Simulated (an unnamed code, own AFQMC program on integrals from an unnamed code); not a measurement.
# VNH₂ClO (doublet): AFQMC on the coupled-cluster ladder as a fragment species, def2-SVP

How near does AFQMC come to the top of the ladder for VNH₂ClO (doublet)?

The runs use the unnamed code, Gaussian basis, and an in-house AFQMC program on its integrals; all values are calculated; def2-SVP, frozen cores.

Plan: PBE (unrestricted); r2SCAN (unrestricted); CCSD(T) on UHF; PBE0 (unrestricted); B3LYP (unrestricted); wB97M-V (unrestricted); CCSD(T) on UHF; B2PLYP (unrestricted); CCSD(T) on UHF; PBE (unrestricted); r2SCAN (unrestricted); PBE0 (unrestricted); B3LYP (unrestricted); wB97M-V (unrestricted); B2PLYP (unrestricted); Phaseless AFQMC, CISD trial on UHF; CCSD(T) on ROHF; Phaseless AFQMC, CISD trial on ROHF.

3 further runs of the same task are left out: 3 that didn't finish.

### Step 1. The geometry

The geometry is a PBE0/def2-SVP stationary point (not a proven minimum).

6 atoms, charge 0, spin multiplicity 2.

Atoms are counted from 1 here; the program's logs count them from 0.

Bond lengths: N1–V2 1.608 Å, N1–H5 1.021 Å, V2–O3 1.751 Å, V2–Cl4 2.193 Å, O3–H6 0.962 Å. Angles: V2–N1–H5 171.1°, N1–V2–O3 115.0°, N1–V2–Cl4 118.1°, O3–V2–Cl4 126.9°, V2–O3–H6 132.2°.

Geometry (Å):

```tsv
atom	x (Å)	y (Å)	z (Å)
N1	-1.17039	1.21233	0.33957
V2	-0.37373	0.15443	-0.57175
O3	-0.47852	-1.50993	-0.03801
Cl4	0.70861	0.90827	-2.32362
H5	-1.62409	1.99280	0.81556
H6	-0.92737	-1.92339	0.70594
```

### Step 2. PBE (unrestricted)

Input file in.yaml:

```yaml
crystal:
  periodic: [false, false, false]
  atoms:
    - {symbol: N, position_ang: [-1.170392, 1.212332, 0.339569]}
    - {symbol: V, position_ang: [-0.373733, 0.154430, -0.571746]}
    - {symbol: O, position_ang: [-0.478517, -1.509934, -0.038009]}
    - {symbol: Cl, position_ang: [0.708606, 0.908266, -2.323617]}
    - {symbol: H, position_ang: [-1.624094, 1.992802, 0.815562]}
    - {symbol: H, position_ang: [-0.927370, -1.923395, 0.705941]}
basis:
  gaussian: {orbitals: def2-SVP}
magnetization: {spin_polarized: true, initial_magnetization: 1}
hamiltonian: {xc: {name: PBE}}
output: {orbitals: {seedname: orbitals}}
```

Started as:

```console
> dft run in.yaml --threads 1 --pin off --events-out ev --progress --plain --max-ram 5632MiB --backend cpu
```

What it wrote:

```text
Functional definition: PBE
  name "PBE"
  cite "Perdew, Burke & Ernzerhof, Phys. Rev. Lett. 77, 3865 (1996) doi:10.1103/PhysRevLett.77.3865"
  parent pbe
  parameter kappa = 0.804
  parameter beta = 0.06672455060314922
  exchange = pbe_x(kappa = kappa, mu = beta*pi^2/3)
  correlation = pbe_c(beta = beta)
1008 factors; their error is unknown
mean field evaluation 1: about -41742.7859 eV, gradient 6.3e1 eV
mean field evaluation 2: about -41426.3478 eV, gradient 2.7e2 eV
mean field evaluation 4: about -41724.4774 eV, gradient 1.0e2 eV
mean field evaluation 8: about -41757.9433 eV, gradient 8.1e-2 eV
mean field evaluation 16: about -41757.2886 eV, gradient 5.2e0 eV
mean field -41757.94337647 eV, -1534.5761145347 hartree, gradient 2.2e-5 eV, S^2 0.763196; 3 other end points of the search recorded, 0 dependent functions left out
reference -41757.94345355 eV, -1534.5761173674 hartree; 29, 28 occupied and 58, 59 virtual orbitals, 1008 factors
Total energy: -41757.94345355 eV, -1534.5761173674 hartree
```

Wall time 5.5 s (1 thread of AMD EPYC 7R13 (Zen 3), shared host); peak memory 2.2 GiB.

From the report: ⟨S²⟩ of the determinant 0.763 (pure doublet: 0.75).

### Step 3. r2SCAN (unrestricted)

Changes to in.yaml since step 2:

```diff
@@ -12,3 +12,2 @@
 magnetization: {spin_polarized: true, initial_magnetization: 1}
-hamiltonian: {xc: {name: PBE}}
-output: {orbitals: {seedname: orbitals}}
+hamiltonian: {xc: {name: r2SCAN}}
```

The command is unchanged.

What it wrote, cut to the lines that bear on the results:

```text
Functional definition: r2SCAN
  name "r2SCAN"
  cite "Furness, Kaplan, Ning, Perdew & Sun, J. Phys. Chem. Lett. 11, 8208 (2020) doi:10.1021/acs.jpclett.0c02405"
  cite "Furness, Kaplan, Ning, Perdew & Sun, J. Phys. Chem. Lett. 11, 9248 (2020) doi:10.1021/acs.jpclett.0c03077"
  parent r2scan
[...]
1008 factors; their error is unknown
[...]
mean field -41769.60290069 eV, -1535.0045941467 hartree, gradient 2.7e-5 eV, S^2 0.775684; 2 other end points of the search recorded, 0 dependent functions left out
reference -41769.60293651 eV, -1535.0045954630 hartree; 29, 28 occupied and 58, 59 virtual orbitals, 1008 factors
Total energy: -41769.60293651 eV, -1535.0045954630 hartree
```

Wall time 10 s (1 thread of AMD EPYC 7R13 (Zen 3), shared host); peak memory 2.2 GiB.

From the report: ⟨S²⟩ of the determinant 0.776 (pure doublet: 0.75).

### Step 4. CCSD(T) on UHF

Changes to in.yaml since step 3:

```diff
@@ -12,2 +12,2 @@
 magnetization: {spin_polarized: true, initial_magnetization: 1}
-hamiltonian: {xc: {name: r2SCAN}}
+correlation: {method: ccsd_t, electrons: outside_noble_gas, hamiltonian_folder: ham}
```

Started as:

```console
> dft run in.yaml --threads 1 --pin off --events-out ev --progress --plain --max-ram 16896MiB --backend cuda --devices 0, --max-vram 18GiB
```

What it wrote, cut to the lines that bear on the results:

```text
Functional definition: HF
  name "HF"
  cite "Fock, Z. Phys. 61, 126 (1930) doi:10.1007/BF01340294"
  parent pbe
[...]
889 factors; integrals over basis functions are off by at most 8.7e-4 eV
[...]
mean field -41702.38677133 eV, -1532.5344469533 hartree, gradient 3.2e-6 eV, S^2 1.520485; 36 other end points of the search recorded, 0 dependent functions left out
determinant -41702.38677133 eV, -1532.5344469533 hartree, with singles and doubles -41720.08913116 eV, -1533.1849966780 hartree
determinant -41702.38676713 eV, -1532.5344467990 hartree, with singles and doubles -41720.08911358 eV, -1533.1849960320 hartree
determinant -41702.38572235 eV, -1532.5344084041 hartree, with singles and doubles -41720.11508287 eV, -1533.1859503858 hartree
determinant -41702.29479510 eV, -1532.5310668894 hartree, with singles and doubles -41719.64989447 eV, -1533.1688550274 hartree
[...]
determinant -41702.29479510 eV, -1532.5310668894 hartree, with singles and doubles -41719.75615400 eV, -1533.1727599931 hartree
determinant -41701.84559695 eV, -1532.5145591619 hartree, with singles and doubles -41720.17645689 eV, -1533.1882058393 hartree
[...]
16 core orbitals not correlated: weight in the atoms' cores, before any rotation towards them, 0.992 or more for the frozen orbitals, at most 0.005 for the correlated occupied ones
reference -41702.38572235 eV, -1532.5344084040 hartree; 13, 12 occupied and 58, 59 virtual orbitals, 889 factors
second order -15.93753188 eV of doubles, -0.00000000 eV of singles
cycle   1  -17.85447674 eV  change    4.1e-6 eV  update   5.6e-5
cycle   2  -17.85447851 eV  change   -1.8e-6 eV  update   1.8e-5
perturbative correction -0.89252815 eV, -0.0327998047 hartree
WARN: the results are in doubt because among natural orbitals full CI differs from the method by -0.109 eV
Total energy: -41721.13272901 eV, -1533.2233481917 hartree
In doubt: among natural orbitals full CI differs from the method by -0.109 eV
```

Wall time 21 s (1 × NVIDIA H100 80GB HBM3 with 1 thread of AMD EPYC 7R13 (Zen 3), shared host); peak host memory 2.2 GiB.

From the report: ⟨S²⟩ of the determinant 1.522 (pure doublet: 0.75); correlation -18.7470 eV; T1 0.083; largest double amplitude 0.11. The determinant is far from a pure spin state, so its energy mixes those of several spin states (harmless only where they are near-degenerate, as at dissociation). The program marks this result as in doubt; its last lines say why.

This run also writes the integrals to the folder ham.

### Step 5. PBE0 (unrestricted)

Changes to in.yaml since step 4:

```diff
@@ -12,2 +12,3 @@
 magnetization: {spin_polarized: true, initial_magnetization: 1}
-correlation: {method: ccsd_t, electrons: outside_noble_gas, hamiltonian_folder: ham}
+hamiltonian: {xc: {name: PBE0}}
+output: {orbitals: {seedname: orbitals}}
```

Started as:

```console
> dft run in.yaml --threads 1 --pin off --events-out ev --progress --plain --max-ram 5632MiB --backend cpu
```

What it wrote, cut to the lines that bear on the results:

```text
Functional definition: PBE0
  name "PBE0"
  cite "Adamo & Barone, J. Chem. Phys. 110, 6158 (1999) doi:10.1063/1.478522"
  cite "Perdew, Burke & Ernzerhof, Phys. Rev. Lett. 77, 3865 (1996) doi:10.1103/PhysRevLett.77.3865"
  parent pbe
[...]
889 factors; integrals over basis functions are off by at most 8.7e-4 eV
[...]
mean field -41758.47613912 eV, -1534.5956932010 hartree, gradient 1.4e-5 eV, S^2 0.787168; 2 other end points of the search recorded, 0 dependent functions left out
reference -41758.47620108 eV, -1534.5956954779 hartree; 29, 28 occupied and 58, 59 virtual orbitals, 889 factors
Total energy: -41758.47620108 eV, -1534.5956954779 hartree
```

Wall time 8 s (1 thread of AMD EPYC 7R13 (Zen 3), shared host); peak memory 2.2 GiB.

From the report: ⟨S²⟩ of the determinant 0.787 (pure doublet: 0.75).

### Step 6. B3LYP (unrestricted)

Changes to in.yaml since step 5:

```diff
@@ -12,3 +12,2 @@
 magnetization: {spin_polarized: true, initial_magnetization: 1}
-hamiltonian: {xc: {name: PBE0}}
-output: {orbitals: {seedname: orbitals}}
+hamiltonian: {xc: {name: B3LYP}}
```

The command is unchanged.

What it wrote, cut to the lines that bear on the results:

```text
Functional definition: B3LYP
  name "B3LYP"
  cite "Stephens, Devlin, Chabalowski & Frisch, J. Phys. Chem. 98, 11623 (1994) doi:10.1021/j100096a001"
  cite "Becke, Phys. Rev. A 38, 3098 (1988) doi:10.1103/PhysRevA.38.3098"
  cite "Lee, Yang & Parr, Phys. Rev. B 37, 785 (1988) doi:10.1103/PhysRevB.37.785"
  cite "Vosko, Wilk & Nusair, Can. J. Phys. 58, 1200 (1980) doi:10.1139/p80-159"
[...]
889 factors; integrals over basis functions are off by at most 8.7e-4 eV
[...]
mean field -41773.17566062 eV, -1535.1358906525 hartree, gradient 2.4e-5 eV, S^2 0.772798; 2 other end points of the search recorded, 0 dependent functions left out
reference -41773.17596117 eV, -1535.1359016975 hartree; 29, 28 occupied and 58, 59 virtual orbitals, 889 factors
Total energy: -41773.17596117 eV, -1535.1359016975 hartree
```

Run time: 9 s. Hardware: 1 thread of AMD EPYC 7R13 (Zen 3), shared host; peak memory 2.2 GiB.

From the report: ⟨S²⟩ of the determinant 0.773 (pure doublet: 0.75).

### Step 7. wB97M-V (unrestricted)

Changes to in.yaml since step 6:

```diff
@@ -12,2 +12,3 @@
 magnetization: {spin_polarized: true, initial_magnetization: 1}
-hamiltonian: {xc: {name: B3LYP}}
+hamiltonian: {xc: {name: wB97M-V}}
+output: {orbitals: {seedname: orbitals}}
```

Launched as before.

What it wrote, cut to the lines that bear on the results:

```text
Functional definition: wB97M-V
  name "wB97M-V"
  cite "Mardirossian & Head-Gordon, J. Chem. Phys. 144, 214110 (2016) doi:10.1063/1.4952647"
  cite "Becke, J. Chem. Phys. 107, 8554 (1997) doi:10.1063/1.475007"
  cite "Vydrov & Van Voorhis, J. Chem. Phys. 133, 244103 (2010) doi:10.1063/1.3521275"
  # Of w^i u^j: cxij and so on, Table III.
[...]
  gx(w, u) = 1 - cx + cx01*u + cx10*w
  gss(w, u) = css00 + css04*u^4 + css10*w + css20*w^2 + css43*w^4*u^3
  gos(w, u) = cos00 + cos10*w + (cos20 + cos21*u)*w^2 + (cos60 + cos61*u)*w^6
[...]
      + integral(e_c_pw_mod_opposite_spin*gos(b97_w_opposite, b97_u_opposite)) + vv10(b, c)
889 factors; integrals over basis functions are off by at most 8.7e-4 eV
181 factors; integrals over basis functions are off by at most 1.1e-4 eV
[...]
mean field -41768.45033716 eV, -1534.9622382181 hartree, gradient 6.1e-6 eV, S^2 0.782169; 2 other end points of the search recorded, 0 dependent functions left out
reference -41768.45043566 eV, -1534.9622418378 hartree; 29, 28 occupied and 58, 59 virtual orbitals, 889 factors
Total energy: -41768.45043566 eV, -1534.9622418378 hartree
```

Wall time 34 s (1 thread of AMD EPYC 7R13 (Zen 3), shared host); peak memory 2.2 GiB.

From the report: ⟨S²⟩ of the determinant 0.782 (pure doublet: 0.75).

### Step 8. CCSD(T) on UHF

Changes to in.yaml since step 7:

```diff
@@ -10,5 +10,4 @@
 basis:
-  gaussian: {orbitals: def2-SVP}
+  gaussian: {orbitals: def2-TZVPP}
 magnetization: {spin_polarized: true, initial_magnetization: 1}
-hamiltonian: {xc: {name: wB97M-V}}
-output: {orbitals: {seedname: orbitals}}
+correlation: {method: ccsd_t, electrons: outside_noble_gas}
```

Started as:

```console
> dft run in.yaml --threads 1 --pin off --events-out ev --progress --plain --max-ram 16896MiB --backend cuda --devices 0, --max-vram 18GiB
```

What it wrote, cut to the lines that bear on the results:

```text
Functional definition: HF
  name "HF"
  cite "Fock, Z. Phys. 61, 126 (1930) doi:10.1007/BF01340294"
  parent pbe
[...]
1264 factors; integrals over basis functions are off by at most 7.4e-4 eV
[...]
mean field -41714.78124082 eV, -1532.9899353058 hartree, gradient 1.7e-7 eV, S^2 1.499014; 35 other end points of the search recorded, 0 dependent functions left out
determinant -41714.78124082 eV, -1532.9899353058 hartree, with singles and doubles -41737.35641903 eV, -1533.8195578029 hartree
determinant -41714.78123542 eV, -1532.9899351074 hartree, with singles and doubles -41737.35645973 eV, -1533.8195592987 hartree
determinant -41714.78025426 eV, -1532.9898990505 hartree, with singles and doubles -41737.38110315 eV, -1533.8204649277 hartree
determinant -41714.68805220 eV, -1532.9865106871 hartree, with singles and doubles -41736.94243126 eV, -1533.8043440330 hartree
[...]
determinant -41714.29573170 eV, -1532.9720931748 hartree, with singles and doubles -41737.39857286 eV, -1533.8211069276 hartree
determinant -41714.05149736 eV, -1532.9631177285 hartree, with singles and doubles -41736.92101739 eV, -1533.8035570881 hartree
[...]
16 core orbitals not correlated: weight in the atoms' cores, before any rotation towards them, 0.991 or more for the frozen orbitals, at most 0.005 for the correlated occupied ones
reference -41714.78025426 eV, -1532.9898990505 hartree; 13, 12 occupied and 167, 168 virtual orbitals, 1264 factors
second order -20.95287360 eV of doubles, -0.00000000 eV of singles
cycle   1  -22.67617284 eV  change    8.5e-6 eV  update   7.9e-5
cycle   2  -22.67617829 eV  change   -5.5e-6 eV  update   2.3e-5
perturbative correction -1.41698581 eV, -0.0520732682 hartree
WARN: the results are in doubt because among natural orbitals full CI differs from the method by -0.102 eV
Total energy: -41738.87341836 eV, -1533.8753065003 hartree
In doubt: among natural orbitals full CI differs from the method by -0.102 eV
```

Wall time 61 s (1 × NVIDIA H100 80GB HBM3 with 1 thread of AMD EPYC 7R13 (Zen 3), shared host); peak host memory 2.2 GiB.

From the report: ⟨S²⟩ of the determinant 1.499 (pure doublet: 0.75); correlation -24.0932 eV; T1 0.082; largest double amplitude 0.06. The determinant is far from a pure spin state, so its energy mixes those of several spin states (harmless only where they are near-degenerate, as at dissociation). Mind the lines of doubt at the end of the log.

### Step 9. B2PLYP (unrestricted)

Changes to in.yaml since step 8:

```diff
@@ -10,4 +10,5 @@
 basis:
-  gaussian: {orbitals: def2-TZVPP}
+  gaussian: {orbitals: def2-SVP}
 magnetization: {spin_polarized: true, initial_magnetization: 1}
-correlation: {method: ccsd_t, electrons: outside_noble_gas}
+hamiltonian: {xc: {name: B2PLYP}}
+correlation: {electrons: outside_noble_gas}
```

Started as:

```console
> dft run in.yaml --threads 1 --pin off --events-out ev --progress --plain --max-ram 5632MiB --backend cpu
```

What it wrote, cut to the lines that bear on the results:

```text
Functional definition: B2PLYP
  name "B2PLYP"
  cite "Grimme, J. Chem. Phys. 124, 034108 (2006) doi:10.1063/1.2148954"
  cite "Becke, Phys. Rev. A 38, 3098 (1988) doi:10.1103/PhysRevA.38.3098"
  cite "Lee, Yang & Parr, Phys. Rev. B 37, 785 (1988) doi:10.1103/PhysRevB.37.785"
[...]
889 factors; integrals over basis functions are off by at most 8.7e-4 eV
[...]
mean field -41751.06465051 eV, -1534.3233260181 hartree, gradient 6.0e-6 eV, S^2 0.979972; 6 other end points of the search recorded, 0 dependent functions left out
16 core orbitals not correlated: weight in the atoms' cores, before any rotation towards them, 0.994 or more for the frozen orbitals, at most 0.003 for the correlated occupied ones
reference -41751.06484045 eV, -1534.3233329982 hartree; 13, 12 occupied and 58, 59 virtual orbitals, 889 factors
second order -24.56068021 eV of doubles, -0.00000000 eV of singles
Total energy: -41757.69622410 eV, -1534.5670318528 hartree
```

Run time: 18 s. Hardware: 1 thread of AMD EPYC 7R13 (Zen 3), shared host; peak memory 2.2 GiB.

From the report: ⟨S²⟩ of the determinant 0.980 (pure doublet: 0.75).

### Step 10. CCSD(T) on UHF

Changes to in.yaml since step 9:

```diff
@@ -10,5 +10,4 @@
 basis:
-  gaussian: {orbitals: def2-SVP}
+  gaussian: {orbitals: "def2-QZVPP.json"}
 magnetization: {spin_polarized: true, initial_magnetization: 1}
-hamiltonian: {xc: {name: B2PLYP}}
-correlation: {electrons: outside_noble_gas}
+correlation: {method: ccsd_t, electrons: outside_noble_gas}
```

Started as:

```console
> dft run in.yaml --threads 1 --pin off --events-out ev --progress --plain --max-ram 16896MiB --backend cuda --devices 0, --max-vram 18GiB
```

What it wrote, cut to the lines that bear on the results:

```text
Functional definition: HF
  name "HF"
  cite "Fock, Z. Phys. 61, 126 (1930) doi:10.1007/BF01340294"
  parent pbe
[...]
2098 factors; integrals over basis functions are off by at most 5.5e-4 eV
[...]
mean field -41715.77093900 eV, -1533.0263060431 hartree, gradient 2.8e-6 eV, S^2 1.499977; 32 other end points of the search recorded, 0 dependent functions left out
determinant -41715.77093900 eV, -1533.0263060431 hartree, with singles and doubles -41739.97634975 eV, -1533.9158384813 hartree
determinant -41715.77093403 eV, -1533.0263058606 hartree, with singles and doubles -41739.97640112 eV, -1533.9158403689 hartree
determinant -41715.76923398 eV, -1533.0262433849 hartree, with singles and doubles -41740.00845827 eV, -1533.9170184474 hartree
determinant -41715.68194785 eV, -1533.0230356788 hartree, with singles and doubles -41739.58402685 eV, -1533.9014208805 hartree
[...]
determinant -41715.68194785 eV, -1533.0230356788 hartree, with singles and doubles -41739.47059885 eV, -1533.8972524785 hartree
determinant -41715.29249537 eV, -1533.0087235641 hartree, with singles and doubles -41739.84380490 eV, -1533.9109675478 hartree
[...]
16 core orbitals not correlated: weight in the atoms' cores, before any rotation towards them, 0.991 or more for the frozen orbitals, at most 0.005 for the correlated occupied ones
reference -41715.76923400 eV, -1533.0262433857 hartree; 13, 12 occupied and 308, 309 virtual orbitals, 2098 factors
second order -22.59929865 eV of doubles, -0.00000000 eV of singles
cycle   1  -24.13210067 eV  change   -1.9e-5 eV  update   8.0e-4
[...]
cycle   6  -24.13210937 eV  change   -5.5e-7 eV  update   2.7e-5
perturbative correction -1.56178347 eV, -0.0573944840 hartree
WARN: the results are in doubt because among natural orbitals full CI differs from the method by -0.101 eV
Total energy: -41741.46312684 eV, -1533.9704765316 hartree
In doubt: among natural orbitals full CI differs from the method by -0.101 eV
```

Wall time 5 min (1 × NVIDIA H100 80GB HBM3 with 1 thread of AMD EPYC 7R13 (Zen 3), shared host); peak host memory 3 GiB.

From the report: ⟨S²⟩ of the determinant 1.500 (pure doublet: 0.75); correlation -25.6939 eV; T1 0.081; largest double amplitude 0.07. The determinant is far from a pure spin state, so its energy mixes those of several spin states (harmless only where they are near-degenerate, as at dissociation). Mind the lines of doubt at the end of the log.

### Step 11. PBE (unrestricted)

Changes to in.yaml since step 10:

```diff
@@ -10,4 +10,5 @@
 basis:
-  gaussian: {orbitals: "def2-QZVPP.json"}
+  gaussian: {orbitals: def2-TZVP}
 magnetization: {spin_polarized: true, initial_magnetization: 1}
-correlation: {method: ccsd_t, electrons: outside_noble_gas}
+hamiltonian: {xc: {name: PBE}}
+output: {orbitals: {seedname: orbitals}}
```

Launched as before.

What it wrote:

```text
Functional definition: PBE
  name "PBE"
  cite "Perdew, Burke & Ernzerhof, Phys. Rev. Lett. 77, 3865 (1996) doi:10.1103/PhysRevLett.77.3865"
  parent pbe
  parameter kappa = 0.804
  parameter beta = 0.06672455060314922
  exchange = pbe_x(kappa = kappa, mu = beta*pi^2/3)
  correlation = pbe_c(beta = beta)
1084 factors; their error is unknown
mean field evaluation 1: about -41751.1261 eV, gradient 7.1e1 eV
mean field evaluation 2: about -41594.0949 eV, gradient 1.9e2 eV
mean field evaluation 4: about -41724.1043 eV, gradient 1.3e2 eV
mean field evaluation 8: about -41770.1613 eV, gradient 7.0e-3 eV
mean field evaluation 16: about -41770.0214 eV, gradient 1.7e0 eV
mean field -41770.15176471 eV, -1535.0247645272 hartree, gradient 1.3e-5 eV, S^2 0.762014; 3 other end points of the search recorded, 0 dependent functions left out
reference -41770.15181416 eV, -1535.0247663444 hartree; 29, 28 occupied and 127, 128 virtual orbitals, 1084 factors
Total energy: -41770.15181416 eV, -1535.0247663444 hartree
```

Wall time 2.6 s (1 × NVIDIA H100 80GB HBM3 with 1 thread of AMD EPYC 7R13 (Zen 3), shared host); peak host memory 2.2 GiB.

From the report: ⟨S²⟩ of the determinant 0.762 (pure doublet: 0.75).

### Step 12. r2SCAN (unrestricted)

Changes to in.yaml since step 11:

```diff
@@ -12,3 +12,2 @@
 magnetization: {spin_polarized: true, initial_magnetization: 1}
-hamiltonian: {xc: {name: PBE}}
-output: {orbitals: {seedname: orbitals}}
+hamiltonian: {xc: {name: r2SCAN}}
```

Same command.

What it wrote, cut to the lines that bear on the results:

```text
Functional definition: r2SCAN
  name "r2SCAN"
  cite "Furness, Kaplan, Ning, Perdew & Sun, J. Phys. Chem. Lett. 11, 8208 (2020) doi:10.1021/acs.jpclett.0c02405"
  cite "Furness, Kaplan, Ning, Perdew & Sun, J. Phys. Chem. Lett. 11, 9248 (2020) doi:10.1021/acs.jpclett.0c03077"
  parent r2scan
[...]
1084 factors; their error is unknown
[...]
mean field -41781.59376663 eV, -1535.4452503421 hartree, gradient 3.1e-5 eV, S^2 0.773234; 2 other end points of the search recorded, 0 dependent functions left out
reference -41781.59378277 eV, -1535.4452509353 hartree; 29, 28 occupied and 127, 128 virtual orbitals, 1084 factors
Total energy: -41781.59378277 eV, -1535.4452509353 hartree
```

It took 2.8 s on 1 × NVIDIA H100 80GB HBM3 with 1 thread of AMD EPYC 7R13 (Zen 3), shared host; peak host memory 2.2 GiB.

From the report: ⟨S²⟩ of the determinant 0.773 (pure doublet: 0.75).

(Continued in part 2 of 2.)
